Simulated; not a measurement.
# AlN: one atom moved over a plane

Aim: for AlN, map the energy of atom 3 (N) over a plane.

Method: DFT LDA, scalar-relativistic, plane waves, PAW.

## (1) Starting point

It takes space group P6_3mc (No. 186, hexagonal). Conventional cell: a = 3.111 Å, b = 3.111 Å, c = 4.978 Å, α = 90.00°, β = 90.00°, γ = 120.00°. Around Al (site symmetry 3m) lie 4 N at 1.89 to 1.92 Å. N (site symmetry 3m) is surrounded by 4 Al at 1.89 to 1.92 Å.

Structure file:

```
Al N
1.0
     3.11100    0.00000    0.00000
    -1.55550    2.69421    0.00000
     0.00000    0.00000    4.97800
Al N
2 2
Direct
  0.33333 0.66667 0.00000
  0.66667 0.33333 0.50000
  0.33333 0.66667 0.38500
  0.66667 0.33333 0.88500
```

The structure comes from the Crystallography Open Database.

## (2) Probe: one point at the start

The input, input.yaml:

```yaml
crystal:
  lattice:
    - [3.1110021516, 0.0, 0.0]
    - [-1.5555010758, 2.6942068945, 0.0]
    - [0.0, 0.0, 4.978]
  atoms:
    - { symbol: Al, position: [0.3333333333, 0.6666666667, 0.0] }
    - { symbol: Al, position: [0.6666666667, 0.3333333333, 0.5] }
    - { symbol: "N", position: [0.3333333333, 0.6666666667, 0.385] }
    - { symbol: "N", position: [0.6666666667, 0.3333333333, 0.885] }
basis:
  ecutwfc: 420
kpoints:
  mp_grid: { grid: [6, 6, 4] }
hamiltonian:
  xc: lda
scf:
  occupations: { method: gaussian, width: 0.1 }
output:
  forces: true
  stress: true
  eigenvalues: true
```

The log of the run (excerpt; [...] marks lines left out):

```text
Warning: RAYON_NUM_THREADS=1 ignored (pool sized by the plan → 1); use --threads N
[...]
Pseudopotentials: kind: paw
Pseudopotential: Al, paw, valence charge 3, recommended cutoff 420 eV (normal), Al.paw
Pseudopotential: N, paw, valence charge 5, recommended cutoff 420 eV (normal), N.paw
Functional definition: SPW92
[...]
Crystal: 4 atoms, lattice volume = 41.724 Å³
Basis set: ecut = 420 eV, 809 PW (Γ)
Bands: 12, of which v1, the nominal top of the filled ones, is band 8 counted from 1 (7 counted from 0)
Symmetry: 12 space group operations
Space group: P63mc (ITA 186), of the structure as read, at distance tolerance 3.5e-5 Å
k-points: 21 of 144 (time reversal used)
[...]
SCF iter   1: F=—  HF=-1779.710606 eV  |F-HF|=—  |Δ(HF+E_count)|=         —  Δρ=9.25e-3  dr2=4.11e-2  ethr=1.77e-3  ⟨swp⟩=5.2  Hψ=1609  notcnv=0
[...]
SCF iter   6: F=-1779.697890 eV  HF=-1779.697890 eV  |F-HF|=2.96e-12  |Δ(HF+E_count)|=   1.88e-9  Δρ=5.18e-7  dr2=5.74e-11  ethr=4.19e-11  ⟨swp⟩=2.3  Hψ=823  notcnv=0
[...]
SCF converged after 6 iterations
Free energy (F): -1779.697890 eV
[...]
E sigma→0 (E₀):  -1779.697890 eV
Fermi energy:    9.012883 eV
[...]
--- Forces (eV/Å), atoms counted from 1 ---
  atom   1  Al     0.00000000    -0.00000000     0.18199860
  atom   2  Al     0.00000000     0.00000000     0.18199860
  atom   3  N      0.00000000     0.00000000    -0.18199351
  atom   4  N      0.00000000    -0.00000000    -0.18199351
[...]
--- Stress (GPa, compression-positive) ---
       -3.863678       0.000000       0.000000
        0.000000      -3.863678       0.000000
        0.000000       0.000000      -5.360648
  P = ⅓ Tr σ = -4.3627 GPa (-43.627 kbar)
--- Band table (eV; the first three rows and the last of 21) ---
  k-point 0: bands = ["-8.1616", "-5.9443", "0.8497", "5.9748", "5.9748", "6.6299", "6.6299", "6.9232", "11.1026", "13.4303", "17.3922", "17.8224"]
[...]
```

Wall time 1.3 s (1 thread of an Arm CPU, shared host); peak memory 0.29 GiB.

No relaxation comes first: the listed cell is the starting point.

## (3) The reference: the undisturbed cell on the scan's mesh

Changes to input.yaml since step 2:

```diff
@@ -13,3 +13,3 @@
 kpoints:
-  mp_grid: { grid: [6, 6, 4] }
+  mp_grid: { grid: [9, 9, 6] }
 hamiltonian:
@@ -17,3 +17,3 @@
 scf:
-  occupations: { method: gaussian, width: 0.1 }
+  occupations: { method: gaussian, width: 0.05 }
 output:
```

The log of the run (excerpt; [...] marks lines left out):

```text
Warning: RAYON_NUM_THREADS=1 ignored (pool sized by the plan → 1); use --threads N
[...]
[... 4 set-up lines as earlier in the session ...]
[...]
Crystal: 4 atoms, lattice volume = 41.724 Å³
Basis set: ecut = 420 eV, 809 PW (Γ)
Bands: 12, of which v1, the nominal top of the filled ones, is band 8 counted from 1 (7 counted from 0)
[... 2 set-up lines as earlier in the session ...]
k-points: 48 of 486 (time reversal used)
[...]
SCF iter   1: F=—  HF=-1779.711927 eV  |F-HF|=—  |Δ(HF+E_count)|=         —  Δρ=9.29e-3  dr2=4.15e-2  ethr=1.77e-3  ⟨swp⟩=5.5  Hψ=3792  notcnv=0
[...]
SCF iter   6: F=-1779.699116 eV  HF=-1779.699116 eV  |F-HF|=2.43e-11  |Δ(HF+E_count)|=   2.52e-9  Δρ=6.50e-7  dr2=9.71e-11  ethr=5.23e-11  ⟨swp⟩=2.2  Hψ=1822  notcnv=0
[...]
SCF converged after 6 iterations
Free energy (F): -1779.699116 eV
[...]
E sigma→0 (E₀):  -1779.699116 eV
Fermi energy:    9.012297 eV
[...]
--- Forces (eV/Å), atoms counted from 1 ---
  atom   1  Al    -0.00000000    -0.00000000     0.18306541
  atom   2  Al    -0.00000000     0.00000000     0.18306541
  atom   3  N      0.00000000     0.00000000    -0.18305983
  atom   4  N     -0.00000000    -0.00000000    -0.18305983
[...]
--- Stress (GPa, compression-positive) ---
       -3.853721      -0.000000       0.000000
        0.000000      -3.853721       0.000000
        0.000000       0.000000      -5.341730
  P = ⅓ Tr σ = -4.3497 GPa (-43.497 kbar)
--- Band table (eV; the first three rows and the last of 48) ---
  k-point 0: bands = ["-8.1622", "-5.9451", "0.8493", "5.9740", "5.9740", "6.6290", "6.6290", "6.9224", "11.1022", "13.4301", "17.3917", "17.8223"]
[...]
```

It took 2.6 s on 1 thread of an Arm CPU, shared host; peak memory 0.32 GiB.

Reference values: F = -1779.6991 eV; pressure -4.35 GPa; largest force 0.183 eV/Å; gap on the mesh 4.18 eV.

## (4) Next: one atom moved over a plane

Atom 3 (N) is moved by p along (1.000, 0.000, 0.000) and q along (0.000, 1.000, 0.000) (Å), all else fixed; its images in the other cells move with it. Points alike by symmetry are run once.

## (5) Point p = -0.600, q = -0.600

Changes to input.yaml since step 3:

```diff
@@ -8,3 +8,3 @@
     - { symbol: Al, position: [0.6666666667, 0.3333333333, 0.5] }
-    - { symbol: "N", position: [0.3333333333, 0.6666666667, 0.385] }
+    - { symbol: "N", position: [0.0291194127, 0.4439666204, 0.385] }
     - { symbol: "N", position: [0.6666666667, 0.3333333333, 0.885] }
```

The log of the run (excerpt; [...] marks lines left out):

```text
Warning: RAYON_NUM_THREADS=1 ignored (pool sized by the plan → 1); use --threads N
[...]
[... 4 set-up lines as earlier in the session ...]
[...]
Crystal: 4 atoms, lattice volume = 41.724 Å³
Basis set: ecut = 420 eV, 809 PW (Γ)
Bands: 12, of which v1, the nominal top of the filled ones, is band 8 counted from 1 (7 counted from 0)
Symmetry: 1 space group operations
Space group: P1 (ITA 1), of the structure as read, at distance tolerance 3.5e-5 Å
k-points: 244 of 486 (time reversal used)
[...]
SCF iter   1: F=—  HF=-1763.505924 eV  |F-HF|=—  |Δ(HF+E_count)|=         —  Δρ=2.19e-2  dr2=9.61e-2  ethr=1.77e-3  ⟨swp⟩=6.1  Hψ=21359  notcnv=0
[...]
SCF iter   6: F=-1763.483958 eV  HF=-1763.483958 eV  |F-HF|=3.46e-8  |Δ(HF+E_count)|=   4.10e-7  Δρ=1.31e-5  dr2=5.56e-8  ethr=6.25e-10  ⟨swp⟩=5.8  Hψ=19801  notcnv=0
[...]
SCF converged after 6 iterations
Free energy (F): -1763.483958 eV
[...]
E sigma→0 (E₀):  -1763.483958 eV
Fermi energy:    8.635294 eV
[...]
--- Forces (eV/Å), atoms counted from 1 ---
  atom   1  Al    -0.61668571    -0.87830136     1.16559334
  atom   2  Al   -64.77668522   -20.16862446    38.11755978
  atom   3  N     66.31906246    21.41477068   -38.59603099
  atom   4  N     -0.92553581    -0.36786406    -0.68733694
[...]
--- Stress (GPa, compression-positive) ---
      218.739732      70.160620    -139.494457
       70.160618      11.376037     -39.297282
     -139.494491     -39.297292      78.612891
  P = ⅓ Tr σ = 102.9096 GPa (1029.096 kbar)
--- Band table (eV; the first three rows and the last of 244) ---
  k-point 0: bands = ["-8.1124", "-5.6743", "0.7855", "5.8907", "5.9783", "6.3619", "6.5635", "6.9233", "10.2570", "13.2252", "15.3356", "17.5951"]
[...]
```

It took 15 s on 1 thread of an Arm CPU, shared host; peak memory 0.43 GiB.

## (6) At p = -0.600, q = 0.000

Changes to input.yaml since step 5:

```diff
@@ -8,3 +8,3 @@
     - { symbol: Al, position: [0.6666666667, 0.3333333333, 0.5] }
-    - { symbol: "N", position: [0.0291194127, 0.4439666204, 0.385] }
+    - { symbol: "N", position: [0.1404694359, 0.6666666667, 0.385] }
     - { symbol: "N", position: [0.6666666667, 0.3333333333, 0.885] }
```

The log of the run (excerpt; [...] marks lines left out):

```text
[...]
SCF converged after 6 iterations
Free energy (F): -1775.997266 eV
[...]
E sigma→0 (E₀):  -1775.997266 eV
Fermi energy:    8.935748 eV
[...]
--- Forces (eV/Å), atoms counted from 1 ---
  atom   1  Al    -0.93170576     0.05294159     0.69072524
  atom   2  Al   -13.52754984   -12.23452614     7.53979087
  atom   3  N     14.90032683    12.48215515    -7.88731490
  atom   4  N     -0.44106528    -0.30057134    -0.34319849
[...]
--- Stress (GPa, compression-positive) ---
       32.192762      42.357157     -23.907323
       42.357164      30.748826     -26.631348
      -23.907333     -26.631355       9.560578
  P = ⅓ Tr σ = 24.1674 GPa (241.674 kbar)
--- Band table (eV; the first three rows and the last of 244) ---
  k-point 0: bands = ["-8.1874", "-5.9655", "0.8296", "5.3047", "6.1425", "6.4301", "6.7931", "7.3274", "10.5441", "13.2396", "16.1527", "17.4213"]
[...]
```

Run time: 13 s. Hardware: 1 thread of an Arm CPU, shared host; peak memory 0.43 GiB.

## (7) Point p = -0.600, q = 0.600

Changes to input.yaml since step 6:

```diff
@@ -8,3 +8,3 @@
     - { symbol: Al, position: [0.6666666667, 0.3333333333, 0.5] }
-    - { symbol: "N", position: [0.1404694359, 0.6666666667, 0.385] }
+    - { symbol: "N", position: [0.251819459, 0.8893667129, 0.385] }
     - { symbol: "N", position: [0.6666666667, 0.3333333333, 0.885] }
```

The log of the run (excerpt; [...] marks lines left out):

```text
[...]
SCF converged after 6 iterations
Free energy (F): -1776.059318 eV
[...]
E sigma→0 (E₀):  -1776.059318 eV
Fermi energy:    8.839999 eV
[...]
--- Forces (eV/Å), atoms counted from 1 ---
  atom   1  Al    -0.87873078     0.78301344     0.83061132
  atom   2  Al     6.62575622    13.54325223     6.80670064
  atom   3  N     -5.94350018   -14.71566762    -7.24663455
  atom   4  N      0.19646722     0.38938895    -0.39069677
[...]
--- Stress (GPa, compression-positive) ---
        6.012253      34.796015      19.013806
       34.796012      51.637404      24.972868
       19.013805      24.972864       8.737379
  P = ⅓ Tr σ = 22.1290 GPa (221.290 kbar)
--- Band table (eV; the first three rows and the last of 244) ---
  k-point 0: bands = ["-8.1557", "-5.9297", "0.8963", "5.2095", "6.1155", "6.5000", "6.9859", "7.6693", "10.1599", "13.2515", "15.9900", "17.1958"]
[...]
```

Run time: 13 s. Hardware: 1 thread of an Arm CPU, shared host; peak memory 0.43 GiB.

## (8) Point p = 0.000, q = -0.600

Changes to input.yaml since step 7:

```diff
@@ -8,3 +8,3 @@
     - { symbol: Al, position: [0.6666666667, 0.3333333333, 0.5] }
-    - { symbol: "N", position: [0.251819459, 0.8893667129, 0.385] }
+    - { symbol: "N", position: [0.2219833102, 0.4439666204, 0.385] }
     - { symbol: "N", position: [0.6666666667, 0.3333333333, 0.885] }
```

The log of the run (excerpt; [...] marks lines left out):

```text
[...]
SCF converged after 6 iterations
Free energy (F): -1778.226550 eV
[...]
E sigma→0 (E₀):  -1778.226550 eV
Fermi energy:    9.055847 eV
[...]
--- Forces (eV/Å), atoms counted from 1 ---
  atom   1  Al    -0.00000000    -0.95158585     0.59661238
  atom   2  Al     0.00000000    -1.96270119     2.67274394
  atom   3  N      0.00000000     3.04901876    -2.99389950
  atom   4  N     -0.00000000    -0.13472854    -0.27546250
[...]
--- Stress (GPa, compression-positive) ---
       33.229954       0.000000       0.000000
        0.000000     -10.307075       1.070099
        0.000000       1.070099      -1.137351
  P = ⅓ Tr σ = 7.2618 GPa (72.618 kbar)
--- Band table (eV; the first three rows and the last of 140) ---
  k-point 0: bands = ["-8.1734", "-5.9573", "0.8685", "5.1340", "6.1922", "6.5587", "6.8116", "7.6361", "10.4756", "13.2651", "16.4649", "17.1979"]
[...]
```

It took 7.3 s on 1 thread of an Arm CPU, shared host; peak memory 0.37 GiB.

[end of part 1 of 2]
